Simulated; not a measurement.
# RbScS2: stress in a strained cell

RbScS2 is deformed so: equal xx and yy strain of +1 %. What stress and forces result, by LAPW, PAW and all-electron datasets made for the crystal?

Computed with an electronic-structure code (DFT PBEsol, scalar-relativistic, unless a step's input says otherwise).

### Step 1. Starting point

The structure is trigonal, space group R-3m (No. 166). The conventional cell has a = 3.830 Å, b = 3.830 Å, c = 22.656 Å, α = 90.00°, β = 90.00°, γ = 120.00°. Around Rb (site symmetry -3m) lie 6 S at 3.25 Å. Around Sc (site symmetry -3m) lie 6 S at 2.61 Å. S (site symmetry 3m) has 3 Sc at 2.61 Å and 3 Rb at 3.25 Å in its first shell of neighbours.

Coordinates:

```xyz
4
Lattice="1.9149 1.1056 7.5520 -1.9149 1.1056 7.5520 0.0000 -2.2112 7.5520" Properties=species:S:1:pos:R:3 pbc="T T T"
Rb    0.0000    0.0000    0.0000
Sc    0.0000    0.0000   11.3280
S     0.0000    0.0000    5.1681
S     0.0000    0.0000   17.4879
```

Atoms are numbered in the order of the input: Rb1, Sc2, S3, S4.

### Step 2. After the deformation

Space group R-3m before, R-3m after.

### Step 3. Full-potential LAPW

input.yaml

```yaml
crystal:
  lattice:
    - [1.9340993483, 1.1166527793, 7.552]
    - [-1.9340993483, 1.1166527793, 7.552]
    - [0.0, -2.2333055587, 7.552]
  atoms:
    - { symbol: Rb, position: [0.0, 0.0, 0.0] }
    - { symbol: Sc, position: [0.5, 0.5, 0.5] }
    - { symbol: S, position: [0.22811, 0.22811, 0.22811] }
    - { symbol: S, position: [0.77189, 0.77189, 0.77189] }
kpoints:
  mp_grid: { grid: [9, 9, 9] }
  band_path:
    path:
      - [0.0, 0.0, 0.0]
      - [0.5, 0.5, 0.5]
      - [0.8187579132, 0.1812420868, 0.5]
      - [0.5, -0.1812420868, 0.1812420868]
      - [0.5, 0.0, 0.0]
      - [0.0, 0.0, 0.0]
      - [0.3406210434, -0.3406210434, 0.0]
      - [0.6593789566, 0.0, 0.3406210434]
      - [0.5, 0.0, 0.5]
    npoints: 5
scf:
  occupations: { method: fermi_dirac, width: 0.01 }
hamiltonian:
  xc: pbesol
  pseudopotentials: { kind: all_electron, lapw: { basis_error: 0.0005 } }
output:
  forces: true
  stress: true
  eigenvalues: true
```

Run with:

```
> dft run input.yaml --threads 1 --pin off --max-ram 4096MiB --backend cpu --events-out ev --progress --plain --runs-dir out
```

Log (excerpt; [...] marks lines left out):

```text
LAPW: plane waves up to 7.719 Å⁻¹, error target 5.0e-4 eV per atom; small_component_spin mean_spin; S in spheres of 1.193 Å, 14 of its electrons in bands, Dirac shells []; Sc in spheres of 1.439 Å, 11 of its electrons in bands, Dirac shells []; Rb in spheres of 1.439 Å, 27 of its [...]
Pseudopotentials: kind: all_electron
Pseudopotential: Rb, LAPW, valence charge 27, Koelling and Harmon's equation, gaussian nucleus
Pseudopotential: Sc, LAPW, valence charge 11, Koelling and Harmon's equation, gaussian nucleus
Pseudopotential: S, LAPW, valence charge 14, Koelling and Harmon's equation, gaussian nucleus
Functional definition: PBEsol
[...]
Crystal: 4 atoms, lattice volume = 97.861 Å³
Basis set: ecut = 226.98844607856228 eV, 769 PW (Γ), FFT grids on a1−a3, a2−a3, a3, exchange–correlation at level 2
Bands: 40, of which v1, the nominal top of the filled ones, is band 33 counted from 1 (32 counted from 0)
Symmetry: 12 space group operations
Space group: R-3m (ITA 166), of the structure as read, at distance tolerance 4.6e-5 Å
k-points: 85 of 729
[...]
SCF iter   1: F=—  HF=-123542.599445 eV  |F-HF|=—  |Δ(HF+E_count)|=         —  Δρ=3.68e-2  dr2=2.75e0  ethr=4.16e-3  ⟨swp⟩=2.0  Hψ=22014  notcnv=0
[...]
the basis was enlarged: its passes take 2.9 MiB over the memory plan, 1 of 1 planned eigensolver slots
[...]
SCF iter  10: F=-123541.505362 eV  HF=-123541.505362 eV  |F-HF|=7.29e-9  |Δ(HF+E_count)|=   8.59e-8  Δρ=2.81e-6  dr2=1.59e-8  ethr=2.87e-10  ⟨swp⟩=3.0  Hψ=10740  notcnv=0
[...]
NSCF: frozen V_eff on 41 k-points
SCF converged after 10 iterations
Free energy (F): -123541.505362 eV
[...]
E sigma→0 (E₀):  -123541.505362 eV
Fermi energy:    7.955411 eV
[...]
--- Forces (eV/Å), atoms counted from 1 ---
  atom   1  Rb    -0.00000000     0.00000000    -0.00000000
  atom   2  Sc    -0.00000000     0.00000000     0.00000000
  atom   3  S     -0.00000000     0.00000000    -0.16517565
  atom   4  S      0.00000000    -0.00000000     0.16517565
[...]
--- Stress (GPa, compression-positive) ---
       -2.334605       0.000000      -0.000000
        0.000000      -2.334605      -0.000000
       -0.000000      -0.000000      -1.968306
  P = ⅓ Tr σ = -2.2125 GPa (-22.125 kbar)
--- Band table (eV; the first three rows and the last of 85) ---
[...]
```

Run time: 81 s. Hardware: 1 thread of Arm Neoverse V2, shared host; peak memory 0.76 GiB.

Result: pressure -2.21 GPa; gap 1.69 eV, indirect from Γ to F; largest force 0.165 eV/Å.

### Step 4. Frozen-core PAW

input.yaml

```yaml
crystal:
  lattice:
    - [1.9340993483, 1.1166527793, 7.552]
    - [-1.9340993483, 1.1166527793, 7.552]
    - [0.0, -2.2333055587, 7.552]
  atoms:
    - { symbol: Rb, position: [0.0, 0.0, 0.0] }
    - { symbol: Sc, position: [0.5, 0.5, 0.5] }
    - { symbol: S, position: [0.22811, 0.22811, 0.22811] }
    - { symbol: S, position: [0.77189, 0.77189, 0.77189] }
kpoints:
  mp_grid: { grid: [9, 9, 9] }
scf:
  occupations: { method: fermi_dirac, width: 0.01 }
hamiltonian:
  xc: pbesol
  pseudopotentials: { kind: paw }
output:
  forces: true
  stress: true
  eigenvalues: true
  efg: { contact_densities: true }
```

Run with:

```
> dft run input.yaml --threads 1 --pin off --max-ram 4096MiB --backend cpu --events-out ev --progress --plain --runs-dir out
```

Log:

```text
basis.fft_grid_basis auto: the FFT boxes are laid along the combinations [[1, 0, -1], [0, 1, -1], [0, 0, 1]] of the cell's own vectors, 3.868, 3.868 and 7.875 Å long. The dense box has 27×27×54 points. Along the cell's own vectors, as sized, it would have 54×54×54, 4.00 times as many. Of the 12 symmetry operations that the crystal satisfies within crystal.symmetry.tolerance (time reversal apart; of a slab, those that keep its plane) the dense box along the cell's own vectors carries 12, and the one as laid loses 8 of those. basis.fft_grid_basis: typed keeps the cell's own vectors: state it where this run's energies or levels are differenced outside the engine with another run's, or held beside a run that keeps those vectors.
Rb: output.efg is read without spin–orbit coupling, which moves field gradients at and beside such atoms by some per cent and up to a factor of two; PAW files take it under magnetization.noncollinear and magnetization.spin_orbit
Engine: dft
Pseudopotentials: kind: paw
Pseudopotential: Rb, paw, valence charge 9, recommended cutoff 420 eV (normal)
Pseudopotential: Sc, paw, valence charge 11, recommended cutoff 420 eV (normal)
Pseudopotential: S, paw, valence charge 6, recommended cutoff 420 eV (normal)
Functional definition: PBEsol
  exchange = pbesol_x
  correlation = pbesol_c
Crystal: 4 atoms, lattice volume = 97.861 Å³
Basis set: ecut = 420 eV, 1927 PW (Γ), FFT grids on a1−a3, a2−a3, a3, exchange–correlation on 54×54×108 points (8 copies of the dense FFT grid, shifted against one another)
Bands: 20, of which v1, the nominal top of the filled ones, is band 16 counted from 1 (15 counted from 0)
Symmetry: 12 space group operations
Space group: R-3m (ITA 166), of the structure as read, at distance tolerance 4.6e-5 Å
k-points: 85 of 729
Non-local potential: Rb, projectors of the file, l = 0: 3, l = 1: 2, l = 2: 2
Non-local potential: Sc, projectors of the file, l = 0: 3, l = 1: 2, l = 2: 3, l = 3: 1
Non-local potential: S, projectors of the file, l = 0: 2, l = 1: 2, l = 2: 2
PAW form: soft (Blöchl's): semilocal exchange-correlation on the pseudo side does not see the compensation charge
PAW frozen core: Rb, regenerated for the run's functional, and the local potential with it (the file was generated under x = pbe(κ = 0.804, μ = 0.2195149727645171), c = pbe(β = 0.06672455060314922))
PAW frozen core: Sc, regenerated for the run's functional, and the local potential with it (the file was generated under x = pbe(κ = 0.804, μ = 0.2195149727645171), c = pbe(β = 0.06672455060314922))
PAW frozen core: S, regenerated for the run's functional, and the local potential with it (the file was generated under x = pbe(κ = 0.804, μ = 0.2195149727645171), c = pbe(β = 0.06672455060314922))
PAW one-centre angular grid: Rb, 110 points (default); XC on 64 Gauss nodes
PAW one-centre angular grid: Sc, 590 points (default); XC on 64 Gauss nodes
PAW one-centre angular grid: S, 110 points (default); XC on 64 Gauss nodes
Initial density: superposition of atomic densities (neutral atoms: chi_scale 0, normalization atom), corrected by the library's trained network
Initial wavefunctions: pseudopotential atomic-orbital guess
Functional: x = pbesol(κ = 0.804, μ = 0.12345679012345678), c = pbesol(β = 0.046)
SCF iter   1: F=—  HF=-7105.228007 eV  |F-HF|=—  |Δ(HF+E_count)|=         —  Δρ=4.24e-3  dr2=3.11e-2  ethr=1.77e-3  ⟨swp⟩=6.4  Hψ=9331  notcnv=0
preconditioner: auto → Resta (q_TF=auto, 2.265 Å⁻¹)  ε∞=4.9  [insulator: Δε(μ)=1.631 eV  Ē_g=8.935 eV  σ=0.010 eV  W_gap=1.00  n_scr=22 (ndim 8)  ℏωp=17.6 eV  f_vac=0.017  D(μ)=0.00/eV (n_scr^D=0)  ε∞_Penn≈4.9]
SCF iter   2: F=—  HF=-7105.220659 eV  |F-HF|=—  |Δ(HF+E_count)|=   7.35e-3  Δρ=1.75e-3  dr2=3.95e-3  ethr=9.71e-5  ⟨swp⟩=2.1  Hψ=3180  notcnv=0
SCF iter   3: F=—  HF=-7105.219888 eV  |F-HF|=—  |Δ(HF+E_count)|=   7.71e-4  Δρ=6.87e-4  dr2=6.63e-4  ethr=1.23e-5  ⟨swp⟩=2.4  Hψ=3316  notcnv=0
SCF iter   4: F=—  HF=-7105.219856 eV  |F-HF|=—  |Δ(HF+E_count)|=   3.26e-5  Δρ=2.24e-4  dr2=4.94e-5  ethr=2.07e-6  ⟨swp⟩=2.0  Hψ=2228  notcnv=0
SCF iter   5: F=—  HF=-7105.219899 eV  |F-HF|=—  |Δ(HF+E_count)|=   4.32e-5  Δρ=3.58e-5  dr2=1.66e-6  ethr=1.54e-7  ⟨swp⟩=2.1  Hψ=2521  notcnv=0
SCF iter   6: F=-7105.219902 eV  HF=-7105.219902 eV  |F-HF|=4.78e-8  |Δ(HF+E_count)|=   2.53e-6  Δρ=7.25e-6  dr2=8.72e-8  ethr=3.13e-10  ⟨swp⟩=4.9  Hψ=9379  notcnv=0
SCF 1 converged in 6 iterations: F = -7105.219902 eV  dr2 = 8.72e-8
SCF converged after 6 iterations
Free energy (F): -7105.219902 eV
Harris-Foulkes:  -7105.219902 eV  (|F-HF|=4.78e-8)
Internal energy: -7105.219902 eV  (E = F + TS)
E sigma→0 (E₀):  -7105.219902 eV
Fermi energy:    6.975772 eV
--- Per-component energies (eV) ---
  E_band       = -246.755823
  E_kinetic    = 668.109634
  E_local      = -1789.575082  (includes V_loc(G=0)·N_el)
  E_nonlocal   = 312.279435
  E_hartree    = 583.594752
  E_xc         = -427.224560
  E_vxc        = -442.723954  (∫ρ·V_xc dr)
  E_paw        = -4668.370281  (= ΣΔE_a)
  E_vpaw       = -162.041546  (= ΣTr[D̂ρ^β])
  E_aug_tail   = 0.000012  (compensation charges beyond the density's cutoff)
  E_ewald      = -1784.410405
  E_core_change = 0.376594  (= ΣΔE_core)
  E_smearing   = -0.000000  (= −TS)
  E_closure    = 0.000000  (closes the sum)
  Σ components = -7105.219902   (vs F -7105.219902, Δ=0.00e0)
--- Forces (eV/Å), atoms counted from 1 ---
  atom   1  Rb    -0.00000000     0.00000000    -0.00000000
  atom   2  Sc    -0.00000000     0.00000000     0.00000000
  atom   3  S      0.00000000     0.00000000    -0.16592924
  atom   4  S     -0.00000000    -0.00000000     0.16592924
  max |Σ_I F_I| component: 3.81e-30 eV/Å
--- Stress (GPa, compression-positive) ---
       -2.337626       0.000000      -0.000000
        0.000000      -2.337626      -0.000000
       -0.000000      -0.000000      -1.969919
  P = ⅓ Tr σ = -2.2151 GPa (-22.151 kbar)
--- PAW observables at the nuclei: V_zz in 10²¹ V/m², potentials from the cell's mean, atoms counted from 1 ---
  atom   1  Rb V_zz =    -8.051878   η = 0.0000   by run symmetry: allowed
            electrostatic potential = -5306.087631 V   contact ρ = 361345.157967 e/Å³
  atom   2  Sc V_zz =    +0.632168   η = 0.0000   by run symmetry: allowed
            electrostatic potential = -2366.045193 V   contact ρ = 48426.697945 e/Å³
  atom   3  S  V_zz =    -0.527812   η = 0.0000   by run symmetry: allowed
            electrostatic potential = -1633.563132 V   contact ρ = 19698.493418 e/Å³
  atom   4  S  V_zz =    -0.527812   η = 0.0000   by run symmetry: allowed
            electrostatic potential = -1633.563132 V   contact ρ = 19698.493418 e/Å³
--- Band table (eV; the first three rows and the last of 85) ---
  k-point 0: bands = ["-42.7220", "-21.4367", "-21.3701", "-21.3701", "-20.0510", "-5.7202", "-5.3973", "-3.8696", "-3.8696", "-3.4569", "2.8159", "4.3960", "4.3960", "5.8177", "6.1201", "6.1201", "8.5398", "8.5398", "8.6616", "9.5492"]
  k-point 1: bands = ["-42.7214", "-21.4350", "-21.3787", "-21.3720", "-20.0410", "-5.6597", "-5.3389", "-3.9587", "-3.8926", "-3.5010", "2.9647", "4.2065", "4.4269", "5.5122", "5.8346", "5.9259", "8.5330", "8.7498", "8.8529", "9.8587"]
  k-point 2: bands = ["-42.7200", "-21.4307", "-21.4003", "-21.3768", "-20.0158", "-5.4917", "-5.2131", "-4.1464", "-3.9500", "-3.6121", "3.2808", "3.8268", "4.5035", "4.5135", "5.5428", "5.7158", "8.3945", "9.1160", "9.2535", "9.9023"]
  k-point 84: bands = ["-42.7214", "-21.4351", "-21.3787", "-21.3720", "-20.0408", "-5.9183", "-4.8706", "-3.9258", "-3.8927", "-3.7900", "3.3768", "4.0205", "4.4531", "5.3142", "5.5608", "5.8689", "8.5027", "8.7521", "9.1707", "9.9597"]
```

Run time: 11 s. Hardware: 1 thread of Arm Neoverse V2, shared host; peak memory 0.48 GiB.

This run gives: pressure -2.22 GPa; gap on the k mesh 1.72 eV (an odd mesh misses the zone boundary); largest force 0.166 eV/Å; Vzz Rb1 -8.05 (η = 0.00), Sc2 0.63 (η = 0.00), S3 -0.53 (η = 0.00) (10²¹ V/m²).

[end of part 1 of 2]
